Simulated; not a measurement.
**NbTe2: lattice vibrations and screening**

The task, for NbTe2: relax to small forces and stress, compute the phonons at Γ and, if it has a gap, its response to an electric field and read the electric field gradients at the nuclei.

Method: DFT PBEsol, scalar-relativistic, plane waves, PAW.

1 further run of the same task is left out (set aside as unsound or not needed).

**What is known from experiment.**

The bulk phase described here is called 1T′ in [1] and 1T″ in [3]; both names denote the same distorted 1T structure. A cell quoted from earlier work holds six formula units, with β = 134.58° and edges of 9.375 Å (c), 3.642 Å (b) and 19.39 Å (a) [1]. A Rietveld whole-pattern fit for vapour-grown crystals gave a = 20.98 Å, b = 3.66 Å, c = 9.65 Å and β = 136.6° [2]. The two cells agree within about 1% in b and in the layer spacing c sin β, but the second has a volume about 8% larger. Its a, c and β are doubtful: preferred orientation made the layer reflections the strongest in the pattern [2], and these fix c sin β but not a. Thermal expansion should make room-temperature cell lengths exceed static ones by a few tenths of a percent.

The in-plane resistivity is 115.5 μΩ cm at 300 K for a crystal chosen for its residual resistance ratio of 20, the top of the range found across several batches [1]. Van der Pauw and Hall measurements on another crystal at room temperature gave 1.74 × 10⁻⁴ Ω cm, with 5.46 × 10²¹ carriers per cm³ [2]. The second resistivity is about half as large again; errors in sample geometry or different defect scattering may contribute. Superconductivity is reported below 0.74 K in earlier work quoted in [1], while [2] quotes an approximate transition temperature of 0.5 K, also from earlier work.

Photoemission at 15 K with 21.2 eV photons, on a crystal with some mixing of in-plane domains, places two flat bands 0.59 and 0.88 eV below the Fermi level at the surface-projected M̄₂ point [3]. A weak Raman band lies at 100.5 cm⁻¹ in the room-temperature spectrum excited at 785 nm; its B_g symmetry was assigned from a lattice-dynamics calculation [2], so the label is not an independent test of theory.

Sources

[1] "Quantum linear magnetoresistance in NbTe2" (2017, arXiv:1706.08661)
[2] "Crystalline structure, electronic and lattice-dynamics properties of NbTe2" (2018, doi:10.1038/s41598-018-35308-4)
[3] "Electronic Landscape of Group-5 Transition Metal Ditellurides $M$Te$_2$ ($M$ = V, Nb, Ta): Multiple Crystal Phases with Local Bonds and Flat Bands" (2024, arXiv:2408.00915)

This is context; the session makes no direct comparison.

### 1 The starting structure

It takes space group C2/m (No. 12, monoclinic). Conventional cell: a = 14.515 Å, b = 3.601 Å, c = 9.299 Å, α = 90.00°, β = 110.19°, γ = 90.00°. Around Nb (site symmetry m) lie 6 Te at 2.67 to 2.88 Å. Nb (site symmetry 2/m) has 6 Te at 2.81 to 2.87 Å in its first shell of neighbours. Te (site symmetry m) has 3 Nb at 2.83 to 2.88 Å in its first shell of neighbours. Te (site symmetry m) has 3 Nb at 2.73 to 2.87 Å in its first shell of neighbours. Around Te (site symmetry m) lie 3 Nb at 2.67 to 2.81 Å.

Structure file:

```
CELL_PARAMETERS angstrom
7.25752 -1.80064 0.00477
7.25752 1.80064 0.00477
-3.21520 0.00000 8.72528
ATOMIC_POSITIONS crystal
Nb 0.36328 0.36328 0.71233
Nb 0.63672 0.63672 0.28767
Nb 0.00000 0.00000 0.00000
Te 0.70307 0.70307 0.61788
Te 0.29693 0.29693 0.38212
Te 0.00047 0.00047 0.30856
Te 0.99953 0.99953 0.69144
Te 0.34904 0.34904 0.99052
Te 0.65096 0.65096 0.00948
```

It is the result of an earlier relaxation at this level (volume 25.34 Å³/atom; gap on the mesh: none (metal)).

### 2 Relaxing to 0.001 eV/Å, with the smearing for a metal

The response runs start from a cell at rest, found with their own mesh and filling of the bands.

File input.yaml:

```yaml
crystal:
  lattice:
    - [7.2575223842, -1.8006442957, 0.0047650836]
    - [7.2575223842, 1.8006442957, 0.0047650836]
    - [-3.2151970261, 0.0, 8.7252775489]
  atoms:
    - { symbol: Nb, position: [0.3632804295, 0.3632804295, 0.7123348818] }
    - { symbol: Nb, position: [0.6367195705, 0.6367195705, 0.2876651182] }
    - { symbol: Nb, position: [0.0, 0.0, 0.0] }
    - { symbol: Te, position: [0.7030722094, 0.7030722094, 0.6178751428] }
    - { symbol: Te, position: [0.2969277906, 0.2969277906, 0.3821248572] }
    - { symbol: Te, position: [0.0004691878, 0.0004691878, 0.3085592] }
    - { symbol: Te, position: [0.9995308122, 0.9995308122, 0.6914408] }
    - { symbol: Te, position: [0.3490398205, 0.3490398205, 0.9905220233] }
    - { symbol: Te, position: [0.6509601795, 0.6509601795, 0.0094779767] }
basis:
  ecutwfc: 420
kpoints:
  mp_grid: { grid: [10, 10, 4] }
hamiltonian:
  xc: pbesol
scf:
  occupations: { method: fermi_dirac, width: 0.15 }
output:
  forces: true
  stress: true
  eigenvalues: true
relax:
  adjacent_minimum: "off"
  f_tol: 0.001
  max_steps: 60
  cell: { stress_tol: 0.01 }
```

Run with:

```console
$ dft run input.yaml --threads 8 --pin off --max-ram 22528MiB --backend cpu --events-out ev --progress --plain --runs-dir out
```

Standard output:

```text
Warning: RAYON_NUM_THREADS=8 ignored (pool sized by the plan → 8); use --threads N
basis.fft_grid_basis auto: the FFT boxes are laid along the combinations [[1, -1, 0], [0, 1, 0], [0, 0, 1]] of the cell's own vectors, 3.601, 7.478 and 9.299 Å long. The dense box has 25×50×64 points. Along the cell's own vectors, as sized, it would have 50×50×64, 2.00 times as many. Of the 4 symmetry operations that the crystal satisfies within crystal.symmetry.tolerance (time reversal apart; of a slab, those that keep its plane) the dense box along the cell's own vectors carries 4, and the one as laid loses 2 of those. basis.fft_grid_basis: typed keeps the cell's own vectors: state it where this run's energies or levels are differenced outside the engine with another run's, or held beside a run that keeps those vectors.
band count auto-derived: 83 (N_el = 135.0; filled up to band 68; 81 by the electrons, moments and atoms)
Engine: dft, aarch64-unknown-linux-gnu
Pseudopotentials: kind: paw
Pseudopotential: Nb, paw, valence charge 13, recommended cutoff 420 eV (normal), Nb.paw
Pseudopotential: Te, paw, valence charge 16, recommended cutoff 420 eV (normal), Te.paw
Functional definition: PBEsol
  exchange = pbesol_x
  correlation = pbesol_c
Crystal: 9 atoms, lattice volume = 228.103 Å³
Basis set: ecut = 420 eV, 4451 PW (Γ), FFT grids on a1−a2, a2, a3, exchange–correlation on 50×100×128 points (8 copies of the dense FFT grid, shifted against one another)
Bands: 83, of which v1, the nominal top of the filled ones, is band 68 counted from 1 (67 counted from 0)
Symmetry: 4 space group operations
Space group: C2/m (ITA 12), of the structure as read, at distance tolerance 6.1e-5 Å
k-points: 117 of 400
Non-local potential: Nb, projectors of the file, l = 0: 3, l = 1: 2, l = 2: 2, l = 3: 1
Non-local potential: Te, projectors of the file, l = 0: 2, l = 1: 2, l = 2: 2, l = 3: 2
PAW form: soft (Blöchl's): semilocal exchange-correlation on the pseudo side does not see the compensation charge
PAW frozen core: Nb, regenerated for the run's functional, and the local potential with it (the file was generated under x = pbe(κ = 0.804, μ = 0.2195149727645171), c = pbe(β = 0.06672455060314922))
PAW frozen core: Te, regenerated for the run's functional, and the local potential with it (the file was generated under x = pbe(κ = 0.804, μ = 0.2195149727645171), c = pbe(β = 0.06672455060314922))
PAW one-centre angular grid: Nb, 590 points (default); XC on 64 Gauss nodes
PAW one-centre angular grid: Te, 590 points (default); XC on 64 Gauss nodes
Initial density: superposition of atomic densities (neutral atoms: chi_scale 0, normalization atom), corrected by the library's trained network
Initial wavefunctions: pseudopotential atomic-orbital guess
Functional: x = pbesol(κ = 0.804, μ = 0.12345679012345678), c = pbesol(β = 0.046)
SCF iter   1: F=—  HF=-54899.965273 eV  |F-HF|=—  |Δ(HF+E_count)|=         —  Δρ=4.59e-3  dr2=3.92e-2  ethr=1.77e-3  ⟨swp⟩=6.9  Hψ=39809  notcnv=0
preconditioner: auto → Kerker (q_TF=auto, 2.500 Å⁻¹)  [metal: Δε(μ)=0.011 eV  Ē_g=7.426 eV  σ=0.150 eV  W_gap=0.02  n_scr=64 (ndim 8)  ℏωp=17.6 eV  f_vac=0.008  D(μ)=3.68/eV (n_scr^D=12)]
SCF iter   2: F=—  HF=-54899.957973 eV  |F-HF|=—  |Δ(HF+E_count)|=   7.30e-3  Δρ=2.65e-3  dr2=1.43e-2  ethr=2.90e-5  ⟨swp⟩=2.2  Hψ=13676  notcnv=0
SCF iter   3: F=—  HF=-54899.955820 eV  |F-HF|=—  |Δ(HF+E_count)|=   2.15e-3  Δρ=4.63e-4  dr2=1.08e-3  ethr=1.06e-5  ⟨swp⟩=2.2  Hψ=14053  notcnv=0
SCF iter   4: F=—  HF=-54899.955639 eV  |F-HF|=—  |Δ(HF+E_count)|=   1.82e-4  Δρ=1.60e-4  dr2=1.67e-4  ethr=7.97e-7  ⟨swp⟩=2.5  Hψ=12677  notcnv=0
SCF iter   5: F=—  HF=-54899.955614 eV  |F-HF|=—  |Δ(HF+E_count)|=   2.49e-5  Δρ=6.72e-5  dr2=3.00e-5  ethr=1.24e-7  ⟨swp⟩=2.9  Hψ=19292  notcnv=0
SCF iter   6: F=—  HF=-54899.955681 eV  |F-HF|=—  |Δ(HF+E_count)|=   6.68e-5  Δρ=2.20e-5  dr2=3.30e-6  ethr=2.22e-8  ⟨swp⟩=2.8  Hψ=17716  notcnv=0
SCF iter   7: F=—  HF=-54899.955681 eV  |F-HF|=—  |Δ(HF+E_count)|=   7.94e-8  Δρ=7.02e-6  dr2=2.00e-7  ethr=2.44e-9  ⟨swp⟩=2.0  Hψ=11926  notcnv=0
SCF iter   8: F=-54899.955681 eV  HF=-54899.955681 eV  |F-HF|=1.14e-8  |Δ(HF+E_count)|=   8.42e-9  Δρ=2.36e-6  dr2=2.83e-8  ethr=7.41e-11  ⟨swp⟩=6.3  Hψ=36249  notcnv=0
SCF 1 converged in 8 iterations: F = -54899.955681 eV  dr2 = 2.83e-8
relax step   1: F+E_penalty+E_count = -54899.95568073 eV  Δ(F+E_penalty+E_count) = +0.000e0 eV  max|allowed force component| = 2.154e-2 eV/Å  Δτ_max = 0.0000 Å  P = +0.099 GPa  Ω = 228.103 Å³  (8 SCF iters, dr2 threshold 1.00e-7 eV, accepted)
[... from here on, the SCF cycles and remarks between the steps are left out ...]
relax step   2: F+E_penalty+E_count = -54899.95558321 eV  Δ(F+E_penalty+E_count) = +9.752e-5 eV  max|allowed force component| = 3.197e-2 eV/Å  Δτ_max = 0.0136 Å  P = -0.153 GPa  Ω = 229.057 Å³  energy of the carried Pulay correction = -1.748e-4 eV  (7 SCF iters, dr2 threshold 1.01e-7 eV, accepted)
relax step   3: F+E_penalty+E_count = -54899.95622076 eV  Δ(F+E_penalty+E_count) = -6.375e-4 eV  max|allowed force component| = 5.495e-3 eV/Å  Δτ_max = 0.0049 Å  P = -0.002 GPa  Ω = 228.374 Å³  energy of the carried Pulay correction = -4.981e-5 eV  (7 SCF iters, dr2 threshold 7.09e-8 eV, accepted)
relax step   4: F+E_penalty+E_count = -54899.95622840 eV  Δ(F+E_penalty+E_count) = -7.643e-6 eV  max|allowed force component| = 3.426e-3 eV/Å  Δτ_max = 0.0016 Å  P = +0.000 GPa  Ω = 228.438 Å³  energy of the carried Pulay correction = -6.146e-5 eV  (6 SCF iters, dr2 threshold 2.13e-9 eV, accepted)
relax step   5: F+E_penalty+E_count = -54899.95624060 eV  Δ(F+E_penalty+E_count) = -1.219e-5 eV  max|allowed force component| = 2.421e-3 eV/Å  Δτ_max = 0.0019 Å  P = -0.000 GPa  Ω = 228.400 Å³  energy of the carried Pulay correction = -5.456e-5 eV  (6 SCF iters, dr2 threshold 7.33e-10 eV, accepted)
relax step   6: F+E_penalty+E_count = -54899.95624067 eV  Δ(F+E_penalty+E_count) = -7.523e-8 eV  max|allowed force component| = 2.466e-4 eV/Å  Δτ_max = 0.0004 Å  P = +0.001 GPa  Ω = 228.409 Å³  energy of the carried Pulay correction = -5.624e-5 eV  (6 SCF iters, dr2 threshold 3.66e-10 eV, accepted)
relax step   7: F+E_penalty+E_count = -54899.95630091 eV  Δ(F+E_penalty+E_count) = -6.024e-5 eV  max|allowed force component| = 2.520e-4 eV/Å  Δτ_max = 0.0000 Å  P = +0.001 GPa  Ω = 228.409 Å³  stress off target by 2.26e-3 GPa  SCF on the basis re-selected at this cell (its energy is not comparable with the rows above)  (10 SCF iters)
basis re-selected at this cell: Δ(F+E_penalty+E_count) = -6.024e-5 eV, ΔP = -0.000 GPa vs the last step (what re-selecting the basis moved, of the pressure what is left beyond the Pulay correction that the steps carried, after the strain that the cell walked since its last selection, with what the two solves' SCF thresholds leave and, on support functions, any second-order correction that the steps lacked; it is no measure of the basis error at this ecutwfc). The dense FFT grid was sized anew with the basis: this SCF ran on 25×54×64 points, the steps before it on 25×50×64, so part of this shift can come from that change (see relax.cell in the input reference). This SCF's stress stands 2.26e-3 GPa from its target on what of the cell is left free (relax.cell.stress_tol is 1.00e-2 GPa) and its largest allowed force component is 2.52e-4 eV/Å (relax.f_tol is 1.00e-3 eV/Å): within both
SCF converged after 10 iterations
Free energy (F): -54899.956301 eV
Harris-Foulkes:  -54899.956301 eV  (|F-HF|=1.46e-11)
Internal energy: -54899.672767 eV  (E = F + TS)
E sigma→0 (E₀):  -54899.814534 eV
Entropy (-TS):   -0.283534 eV (-31.504 meV/atom)
Fermi energy:    12.359669 eV
--- Per-component energies (eV) ---
  E_band       = -1662.619279
  E_kinetic    = 2272.857297
  E_local      = -9533.495694  (includes V_loc(G=0)·N_el)
  E_nonlocal   = -1480.516191
  E_hartree    = 5477.689419
  E_xc         = -1266.481160
  E_vxc        = -1266.445502  (∫ρ·V_xc dr)
  E_paw        = -36563.718179  (= ΣΔE_a)
  E_vpaw       = -2610.396921  (= ΣTr[D̂ρ^β])
  E_aug_tail   = -0.001107  (compensation charges beyond the density's cutoff)
  E_ewald      = -13808.822169
  E_core_change = 2.815018  (= ΣΔE_core)
  E_smearing   = -0.283534  (= −TS)
  E_closure    = 0.000000  (closes the sum)
  Σ components = -54899.956301   (vs F -54899.956301, Δ=0.00e0)
--- Forces (eV/Å), atoms counted from 1 ---
  atom   1  Nb    -0.00005073     0.00000000    -0.00012432
  atom   2  Nb     0.00005073     0.00000000     0.00012432
  atom   3  Nb     0.00000000     0.00000000     0.00000000
  atom   4  Te     0.00025200     0.00000000     0.00009975
  atom   5  Te    -0.00025200     0.00000000    -0.00009975
  atom   6  Te    -0.00000252     0.00000000     0.00021158
  atom   7  Te     0.00000252     0.00000000    -0.00021158
  atom   8  Te    -0.00021763     0.00000000     0.00001954
  atom   9  Te     0.00021763     0.00000000    -0.00001954
  max |Σ_I F_I| component: 2.71e-20 eV/Å
--- Stress (GPa, compression-positive) ---
       -0.000694       0.000000      -0.000697
        0.000000       0.002255       0.000000
       -0.000697       0.000000       0.000090
  P = ⅓ Tr σ = 0.0006 GPa (0.006 kbar)
--- Band table (eV; the first three rows and the last of 117) ---
  k-point 0: bands = ["-42.5928", "-42.5780", "-42.5619", "-24.4264", "-24.4186", "-24.4172", "-24.4145", "-24.3701", "-24.3697", "-24.3659", "-24.3617", "-24.3583", "-24.3580", "-24.3527", "-24.3519", "-24.3439", "-24.3425", "-24.3272", "-24.3251", "-24.3205", "-24.3199", "-24.3084", "-24.3052", "-24.3047", "-24.2982", "-24.2975", "-24.2959", "-24.2808", "-24.2776", "-24.2634", "-24.2591", "-24.2540", "-24.2475", "-18.8369", "-18.7430", "-18.7394", "-18.7380", "-18.6928", "-18.6761", "-18.6530", "-18.6520", "-18.5215", "-0.6538", "0.4823", "0.7045", "1.1337", "1.2577", "1.6721", "6.4152", "7.4215", "7.4915", "7.7174", "8.2452", "8.7687", "9.7845", "10.0097", "10.3305", "10.4406", "10.6961", "11.0653", "11.1599", "11.1813", "11.6779", "11.7092", "11.8507", "12.0305", "12.2167", "12.6254", "13.0529", "13.1795", "13.2585", "14.1511", "14.2646", "14.4671", "14.9744", "14.9906", "15.2605", "15.4354", "15.7102", "15.9060", "16.1905", "16.6678", "17.2535"]
[... 3 lines left out ...]
--- Relaxed structure (6 steps of the walk, 6 accepted, 1 SCFs on fresh bases) ---
  F+E_penalty+E_count = -54899.95630091 eV   max|allowed force component| = 2.520e-4 eV/Å   (the final SCF, on the basis selected at the relaxed cell)
  cell:  # Å, volume = 228.4092 Å³
    - [7.280333545551189, -1.7999370998956536, 0.015829309398786993]
    - [7.280333545551189, 1.7999370998956536, 0.015829309398786993]
    - [-3.211989652066807, 3.7989707076185276e-18, 8.708168505836777]
  atoms:
    - { symbol: Nb, position: [0.36317823438614694, 0.36317823438614694, 0.7120069905106463] }
    - { symbol: Nb, position: [0.6368217656138532, 0.6368217656138532, 0.28799300948935375] }
    - { symbol: Nb, position: [-6.701385192284427e-21, -6.70138519228438e-21, -1.5266293933551386e-20] }
    - { symbol: Te, position: [0.7034225802411562, 0.7034225802411562, 0.6188625401688538] }
    - { symbol: Te, position: [0.2965774197588439, 0.2965774197588439, 0.3811374598311461] }
    - { symbol: Te, position: [0.0009535685784825415, 0.0009535685784825415, 0.3091534150004224] }
    - { symbol: Te, position: [0.9990464314215175, 0.9990464314215175, 0.6908465849995773] }
    - { symbol: Te, position: [0.3494519144373797, 0.3494519144373797, 0.9912714616589484] }
    - { symbol: Te, position: [0.6505480855626202, 0.6505480855626202, 0.008728538341051459] }
```

It took 1.7 min on 8 threads of Arm Neoverse V2, shared host; peak memory 2.1 GiB.

The steps of the relaxation:

| step | energy from step 1 (eV/cell) | largest force component (eV/Å) | pressure (GPa) | volume (Å³) |
| --- | --- | --- | --- | --- |
| 1 | 0.0000 | 0.0215 | 0.10 | 228.10 |
| 2 | 0.0001 | 0.0320 | -0.15 | 229.06 |
| 3 | -0.0005 | 0.0055 | 0.00 | 228.37 |
| 4 | -0.0005 | 0.0034 | 0.00 | 228.44 |
| 5 | -0.0006 | 0.0024 | 0.00 | 228.40 |
| 6 | -0.0006 | 0.0002 | 0.00 | 228.41 |
| 7 | -0.0006 | 0.0003 | 0.00 | 228.41 |

Step 1 is the start. Step 7 repeats the geometry before it on a plane-wave basis chosen anew for that cell, so its energy need not be comparable with the rows above.

Lengths and angles in the start's conventional setting:

|  | before | after | change |
| --- | --- | --- | --- |
| a (Å) | 14.515 | 14.561 | +0.3 % |
| b (Å) | 3.601 | 3.600 | 0.0 % |
| c (Å) | 9.299 | 9.282 | -0.2 % |
| β (°) | 110.19 | 110.12 | -0.1 % |
| volume (Å³/atom) | 25.34 | 25.38 | +0.1 % |
| shortest distance (Å) | 2.665 | 2.667 | +0.1 % |
| space group (0.01 Å) | C2/m | C2/m | same |

The run keeps the 4 symmetry operations of the start, so it could not have lowered the symmetry.

(Continued in part 2 of 3.)
